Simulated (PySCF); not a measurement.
# Beryllium: the same states on changed settings, part 2 of 2

Aim: see what changed settings do to total energies and their difference. The change: initial guess minao, at most 50 SCF cycles, level shift 0.5 hartree. A sound run of the same states serves as the yardstick.

PySCF 2.14.0; changed: initial guess minao, at most 50 SCF cycles, level shift 0.5 hartree. The scripts are equivalent inputs of a driver's runs. The steps go on from the part before.

**3. Changed run, Be⁺: the ladder of methods**

#### UHF

input.py reads:

```python
from pyscf import gto, scf, dft, mp, cc
import basis_set_exchange as bse
mol = gto.M(atom="Be 0 0 0", charge=1, spin=1, symmetry="D2h",
            basis=gto.basis.parse(bse.get_basis("Sapporo-DZP-2012", elements=["Be"], fmt="nwchem", header=False)),
            nucmod="G")
mf = scf.UHF(mol).sfx2c1e()
mf.irrep_nelec = {'Ag': (2, 1)}
mf.init_guess = "minao"
mf.max_cycle = 50
mf.level_shift = 0.5
mf.conv_check = False  # no last unshifted cycle
mf.kernel()
```

The log of the run:

```text
damping factor = 0
level_shift factor = 0.5
DIIS = <class 'pyscf.scf.diis.CDIIS'>
diis_start_cycle = 1
diis_space = 10
diis_damp = 0
SCF conv_tol = 1e-09
SCF conv_tol_grad = None
number electrons alpha = 2  beta = 1
irrep_nelec {'Ag': (2, 1), 'B1u': (0, 0), 'B2u': (0, 0), 'B3u': (0, 0)}
alpha HOMO (Ag) = -0.300543595222836  LUMO (B2u) = 0.630535562252518

WARN: HOMO -0.300543595222836 >= LUMO -0.300543595222836

cycle= 1 E= -14.2673219701272  delta_E= 0.302  |g|= 0.0649  |ddm|= 0.707
alpha HOMO (Ag) = -0.658758870246172  LUMO (B2u) = 0.268486845983963
  HOMO = -0.658758870246  LUMO = 0.195668457445  gap/eV = 23.25015
cycle= 2 E= -14.2727986180672  delta_E= -0.00548  |g|= 0.0397  |ddm|= 0.156
alpha HOMO (Ag) = -0.664503018635999  LUMO (B2u) = 0.282808304650996
  HOMO = -0.664503018636  LUMO = 0.212628859974  gap/eV = 23.86797
cycle= 3 E= -14.2755892484611  delta_E= -0.00279  |g|= 0.0189  |ddm|= 0.15
alpha HOMO (Ag) = -0.664560864343477  LUMO (B2u) = 0.283845305935583
  HOMO = -0.664560864343  LUMO = 0.213413635011  gap/eV = 23.89090
cycle= 4 E= -14.2762381731296  delta_E= -0.000649  |g|= 0.00916  |ddm|= 0.0781
alpha HOMO (Ag) = -0.664568710852667  LUMO (B2u) = 0.284575167307748
  HOMO = -0.664568710853  LUMO = 0.214098503198  gap/eV = 23.90975
cycle= 5 E= -14.2763874108918  delta_E= -0.000149  |g|= 0.00386  |ddm|= 0.0404
alpha HOMO (Ag) = -0.664670652147577  LUMO (B2u) = 0.284580759512525
  HOMO = -0.664670652148  LUMO = 0.214104020088  gap/eV = 23.91268
cycle= 6 E= -14.2764152980328  delta_E= -2.79e-05  |g|= 0.00167  |ddm|= 0.0177
alpha HOMO (Ag) = -0.664583640990445  LUMO (B2u) = 0.284554716220815
  HOMO = -0.66458364099  LUMO = 0.214052456324  gap/eV = 23.90891
cycle= 7 E= -14.2764205299141  delta_E= -5.23e-06  |g|= 0.000722  |ddm|= 0.00772
alpha HOMO (Ag) = -0.664594240808856  LUMO (B2u) = 0.284556433318313
  HOMO = -0.664594240809  LUMO = 0.214055963858  gap/eV = 23.90929
cycle= 8 E= -14.2764215104821  delta_E= -9.81e-07  |g|= 0.000313  |ddm|= 0.00335
alpha HOMO (Ag) = -0.664586729998526  LUMO (B2u) = 0.284554427493217
  HOMO = -0.664586729999  LUMO = 0.214051912204  gap/eV = 23.90898
cycle= 9 E= -14.2764216942916  delta_E= -1.84e-07  |g|= 0.000135  |ddm|= 0.00145
alpha HOMO (Ag) = -0.664587020718288  LUMO (B2u) = 0.284554468553891
  HOMO = -0.664587020718  LUMO = 0.21405199602  gap/eV = 23.90899
cycle= 10 E= -14.2764217287503  delta_E= -3.45e-08  |g|= 5.86e-05  |ddm|= 0.000629
alpha HOMO (Ag) = -0.664587082407999  LUMO (B2u) = 0.284554477821612
  HOMO = -0.664587082408  LUMO = 0.21405201513  gap/eV = 23.90899
cycle= 11 E= -14.2764217352103  delta_E= -6.46e-09  |g|= 2.54e-05  |ddm|= 0.000272
alpha HOMO (Ag) = -0.664587161351315  LUMO (B2u) = 0.284554495817458
  HOMO = -0.664587161351  LUMO = 0.214052051988  gap/eV = 23.90899
cycle= 12 E= -14.2764217364214  delta_E= -1.21e-09  |g|= 1.1e-05  |ddm|= 0.000118
alpha HOMO (Ag) = -0.664587180782074  LUMO (B2u) = 0.284554500351264
  HOMO = -0.664587180782  LUMO = 0.214052061181  gap/eV = 23.90899
cycle= 13 E= -14.2764217366485  delta_E= -2.27e-10  |g|= 4.76e-06  |ddm|= 5.11e-05
converged SCF energy = -14.2764217366485  <S^2> = 0.75001914  2S+1 = 2.0000191
```

It took 0.06 s on 1 thread of Neoverse-V1, shared host, the integrals not counted.

Orbital energies by shell (radii are means over both spins):

```
shell  electrons  mean orbital energy (eV)  spread (eV)  rms radius (bohr)
 1s α          1                   -140.53            0              0.482
 1s β          1                   -139.45            0              0.482
 2s α          1                   -18.084            0               2.48
```

⟨S²⟩ = 0.750, ⟨L²⟩ = 0.00.

#### MN15

input.py differs from the last one in:

```diff
@@ -5,3 +5,3 @@
             nucmod="G")
-mf = scf.UHF(mol).sfx2c1e()
+mf = dft.UKS(mol, xc="MN15").sfx2c1e()
 mf.irrep_nelec = {'Ag': (2, 1)}
```

The log of the run:

```text
damping factor = 0
level_shift factor = 0.5
DIIS = <class 'pyscf.scf.diis.CDIIS'>
diis_start_cycle = 1
diis_space = 10
diis_damp = 0
SCF conv_tol = 1e-09
SCF conv_tol_grad = None
number electrons alpha = 2  beta = 1
irrep_nelec {'Ag': (2, 1), 'B1u': (0, 0), 'B2u': (0, 0), 'B3u': (0, 0)}
XC functionals = MN15
    H. S. Yu, X. He, S. L. Li, and D. G. Truhlar.,  Chem. Sci. 7, 5032-5051 (2016)
    H. S. Yu, X. He, S. L. Li, and D. G. Truhlar.,  Chem. Sci. 7, 5032-5051 (2016)
alpha HOMO (Ag) = -0.235502116283977  LUMO (B2u) = 0.506561781619992

WARN: HOMO -0.235502116283977 >= LUMO -0.235502116283976

cycle= 1 E= -14.3194596610598  delta_E= 0.335  |g|= 0.0809  |ddm|= 0.711
alpha HOMO (Ag) = -0.562600907158397  LUMO (B2u) = 0.150083752640536
  HOMO = -0.562600907158  LUMO = 0.150083752641  gap/eV = 19.39314
cycle= 2 E= -14.3260817611921  delta_E= -0.00662  |g|= 0.0339  |ddm|= 0.185
alpha HOMO (Ag) = -0.560163355981933  LUMO (B2u) = 0.165146660343979
  HOMO = -0.560163355982  LUMO = 0.165146660344  gap/eV = 19.73669
cycle= 3 E= -14.3277815160703  delta_E= -0.0017  |g|= 0.0184  |ddm|= 0.105
alpha HOMO (Ag) = -0.557489551838889  LUMO (B2u) = 0.174272593998953
  HOMO = -0.557489551839  LUMO = 0.174272593999  gap/eV = 19.91226
cycle= 4 E= -14.3283448410273  delta_E= -0.000563  |g|= 0.0101  |ddm|= 0.0663
alpha HOMO (Ag) = -0.557195513504071  LUMO (B2u) = 0.174539112235363
  HOMO = -0.557195513504  LUMO = 0.174539112235  gap/eV = 19.91151
cycle= 5 E= -14.3285185253108  delta_E= -0.000174  |g|= 0.00538  |ddm|= 0.0386
alpha HOMO (Ag) = -0.557131473920252  LUMO (B2u) = 0.174686691434211
  HOMO = -0.55713147392  LUMO = 0.174686691434  gap/eV = 19.91379
cycle= 6 E= -14.3285680138053  delta_E= -4.95e-05  |g|= 0.00276  |ddm|= 0.0213
alpha HOMO (Ag) = -0.557150835057723  LUMO (B2u) = 0.174680651284595
  HOMO = -0.557150835058  LUMO = 0.174680651285  gap/eV = 19.91415
cycle= 7 E= -14.3285808996382  delta_E= -1.29e-05  |g|= 0.00141  |ddm|= 0.0109
alpha HOMO (Ag) = -0.557154322629979  LUMO (B2u) = 0.174676153205707
  HOMO = -0.55715432263  LUMO = 0.174676153206  gap/eV = 19.91412
cycle= 8 E= -14.3285842603531  delta_E= -3.36e-06  |g|= 0.000711  |ddm|= 0.00564
alpha HOMO (Ag) = -0.55715510916616  LUMO (B2u) = 0.174676110042258
  HOMO = -0.557155109166  LUMO = 0.174676110042  gap/eV = 19.91414
cycle= 9 E= -14.32858511693  delta_E= -8.57e-07  |g|= 0.000357  |ddm|= 0.00286
alpha HOMO (Ag) = -0.557155987967434  LUMO (B2u) = 0.174676066066424
  HOMO = -0.557155987967  LUMO = 0.174676066066  gap/eV = 19.91416
cycle= 10 E= -14.3285853333477  delta_E= -2.16e-07  |g|= 0.00018  |ddm|= 0.00144
alpha HOMO (Ag) = -0.557156085007004  LUMO (B2u) = 0.174676083210828
  HOMO = -0.557156085007  LUMO = 0.174676083211  gap/eV = 19.91417
cycle= 11 E= -14.3285853881785  delta_E= -5.48e-08  |g|= 9.05e-05  |ddm|= 0.000723
alpha HOMO (Ag) = -0.557156114093277  LUMO (B2u) = 0.174676097463269
  HOMO = -0.557156114093  LUMO = 0.174676097463  gap/eV = 19.91417
cycle= 12 E= -14.3285854020666  delta_E= -1.39e-08  |g|= 4.56e-05  |ddm|= 0.000364
alpha HOMO (Ag) = -0.557156112417064  LUMO (B2u) = 0.174676094985618
  HOMO = -0.557156112417  LUMO = 0.174676094986  gap/eV = 19.91417
cycle= 13 E= -14.3285854055913  delta_E= -3.52e-09  |g|= 2.3e-05  |ddm|= 0.000183
alpha HOMO (Ag) = -0.557156110676496  LUMO (B2u) = 0.174676094566542
  HOMO = -0.557156110676  LUMO = 0.174676094567  gap/eV = 19.91417
cycle= 14 E= -14.3285854064862  delta_E= -8.95e-10  |g|= 1.16e-05  |ddm|= 9.23e-05
converged SCF energy = -14.3285854064862  <S^2> = 0.75002198  2S+1 = 2.000022
```

Time after the integrals: 0.15 s (1 thread of Neoverse-V1, shared host).

#### r2SCAN

input.py differs from the last one in:

```diff
@@ -5,3 +5,3 @@
             nucmod="G")
-mf = dft.UKS(mol, xc="MN15").sfx2c1e()
+mf = dft.UKS(mol, xc="R2SCAN").sfx2c1e()
 mf.irrep_nelec = {'Ag': (2, 1)}
```

The log of the run:

```text
damping factor = 0
level_shift factor = 0.5
DIIS = <class 'pyscf.scf.diis.CDIIS'>
diis_start_cycle = 1
diis_space = 10
diis_damp = 0
SCF conv_tol = 1e-09
SCF conv_tol_grad = None
number electrons alpha = 2  beta = 1
irrep_nelec {'Ag': (2, 1), 'B1u': (0, 0), 'B2u': (0, 0), 'B3u': (0, 0)}
XC functionals = R2SCAN
    J. W. Furness, A. D. Kaplan, J. Ning, J. P. Perdew, and J. Sun.,  J. Phys. Chem. Lett. 11, 8208-8215 (2020)
    J. W. Furness, A. D. Kaplan, J. Ning, J. P. Perdew, and J. Sun.,  J. Phys. Chem. Lett. 11, 9248-9248 (2020)
    J. W. Furness, A. D. Kaplan, J. Ning, J. P. Perdew, and J. Sun.,  J. Phys. Chem. Lett. 11, 8208-8215 (2020)
    J. W. Furness, A. D. Kaplan, J. Ning, J. P. Perdew, and J. Sun.,  J. Phys. Chem. Lett. 11, 9248-9248 (2020)
alpha HOMO (Ag) = -0.201185587635781  LUMO (B2u) = 0.463756032075919

WARN: HOMO -0.201185587635781 >= LUMO -0.201185587635781

cycle= 1 E= -14.3145614610599  delta_E= 0.332  |g|= 0.0731  |ddm|= 0.711
alpha HOMO (Ag) = -0.545604241906307  LUMO (B2u) = 0.118663187706805
  HOMO = -0.545604241906  LUMO = 0.118663187707  gap/eV = 18.07564
cycle= 2 E= -14.3217615021186  delta_E= -0.0072  |g|= 0.0379  |ddm|= 0.198
alpha HOMO (Ag) = -0.540704350534606  LUMO (B2u) = 0.129673234551644
  HOMO = -0.540704350535  LUMO = 0.129673234552  gap/eV = 18.24190
cycle= 3 E= -14.3241402139444  delta_E= -0.00238  |g|= 0.0208  |ddm|= 0.131
alpha HOMO (Ag) = -0.538514937195509  LUMO (B2u) = 0.134260813606538
  HOMO = -0.538514937196  LUMO = 0.134260813607  gap/eV = 18.30716
cycle= 4 E= -14.324887649576  delta_E= -0.000747  |g|= 0.011  |ddm|= 0.0801
alpha HOMO (Ag) = -0.538340396628457  LUMO (B2u) = 0.134876067329529
  HOMO = -0.538340396628  LUMO = 0.13487606733  gap/eV = 18.31915
cycle= 5 E= -14.3250959985868  delta_E= -0.000208  |g|= 0.00575  |ddm|= 0.0439
alpha HOMO (Ag) = -0.538227115751353  LUMO (B2u) = 0.135079988447657
  HOMO = -0.538227115751  LUMO = 0.135079988448  gap/eV = 18.32162
cycle= 6 E= -14.3251522987127  delta_E= -5.63e-05  |g|= 0.00295  |ddm|= 0.0231
alpha HOMO (Ag) = -0.5382365401111  LUMO (B2u) = 0.135091466127801
  HOMO = -0.538236540111  LUMO = 0.135091466128  gap/eV = 18.32219
cycle= 7 E= -14.3251671742281  delta_E= -1.49e-05  |g|= 0.00152  |ddm|= 0.012
alpha HOMO (Ag) = -0.538222497304107  LUMO (B2u) = 0.135102614681569
  HOMO = -0.538222497304  LUMO = 0.135102614682  gap/eV = 18.32211
cycle= 8 E= -14.3251711208468  delta_E= -3.95e-06  |g|= 0.000779  |ddm|= 0.00621
alpha HOMO (Ag) = -0.538225731882421  LUMO (B2u) = 0.135102053703605
  HOMO = -0.538225731882  LUMO = 0.135102053704  gap/eV = 18.32218
cycle= 9 E= -14.3251721539266  delta_E= -1.03e-06  |g|= 0.000399  |ddm|= 0.00318
alpha HOMO (Ag) = -0.538227070187024  LUMO (B2u) = 0.135101979419641
  HOMO = -0.538227070187  LUMO = 0.13510197942  gap/eV = 18.32222
cycle= 10 E= -14.3251724250992  delta_E= -2.71e-07  |g|= 0.000204  |ddm|= 0.00163
alpha HOMO (Ag) = -0.538227203412896  LUMO (B2u) = 0.135101972861106
  HOMO = -0.538227203413  LUMO = 0.135101972861  gap/eV = 18.32222
cycle= 11 E= -14.325172496121  delta_E= -7.1e-08  |g|= 0.000105  |ddm|= 0.000834
alpha HOMO (Ag) = -0.538227250303658  LUMO (B2u) = 0.135101969740803
  HOMO = -0.538227250304  LUMO = 0.135101969741  gap/eV = 18.32222
cycle= 12 E= -14.3251725147306  delta_E= -1.86e-08  |g|= 5.35e-05  |ddm|= 0.000427
alpha HOMO (Ag) = -0.538227238608124  LUMO (B2u) = 0.135101986149194
  HOMO = -0.538227238608  LUMO = 0.135101986149  gap/eV = 18.32222
cycle= 13 E= -14.3251725196108  delta_E= -4.88e-09  |g|= 2.74e-05  |ddm|= 0.000219
alpha HOMO (Ag) = -0.53822722153854  LUMO (B2u) = 0.135101995018687
  HOMO = -0.538227221539  LUMO = 0.135101995019  gap/eV = 18.32222
cycle= 14 E= -14.3251725208901  delta_E= -1.28e-09  |g|= 1.4e-05  |ddm|= 0.000112
alpha HOMO (Ag) = -0.538227219463137  LUMO (B2u) = 0.1351019967725
  HOMO = -0.538227219463  LUMO = 0.135101996773  gap/eV = 18.32222
cycle= 15 E= -14.3251725212255  delta_E= -3.35e-10  |g|= 7.18e-06  |ddm|= 5.73e-05
converged SCF energy = -14.3251725212255  <S^2> = 0.75001936  2S+1 = 2.0000194
```

Time after the integrals: 0.16 s (1 thread of Neoverse-V1, shared host).

**4. Against the sound run**

```
species             method  converged  energy less sound run (eV)
     Be                UHF        yes                     +0.0000
     Be               MN15        yes                     +0.0000
     Be             r2SCAN        yes                     +0.0000
     Be      MP2 (valence)        yes                     +0.3283
     Be  CCSD(T) (valence)        yes                     -0.0000
    Be⁺                UHF        yes                     -0.0000
    Be⁺               MN15        yes                     +0.0000
    Be⁺             r2SCAN        yes                     +0.0000
```

Ionisation energy of Be:

```
 method  sound run (eV)  changed run (eV)  shift (eV)
    UHF           8.041             8.041      -0.000
   MN15           8.952             8.952      +0.000
 r2SCAN           8.792             8.792      -0.000
    MP2           8.661             8.333      -0.328
SCS-MP2           8.785             8.391      -0.394
   CCSD           9.252             9.252      +0.000
CCSD(T)           9.252             9.252      +0.000
  CCSDT           9.252             9.252      +0.000
    FCI           9.252             9.252      +0.000
```

**5. Outcome**

This closing draws on all 2 parts.

| quantity | value |
| --- | --- |
| change | initial guess minao, at most 50 SCF cycles, level shift 0.5 hartree |
| runs converged | 8 of 8 |
| largest shift of a converged total energy | 0.328 eV |
| largest shift of the ionisation energy | -0.394 eV (SCS-MP2) |

What this shows: The ionisation energy moves by up to 0.39 eV, at SCS-MP2. A level shift leaves the converged SCF energy unchanged but raises the virtual orbital energies, which shrinks MP2 if it is not removed, as here. The MP2 line of a CCSD log is built from the Fock matrix and does not carry the shift.
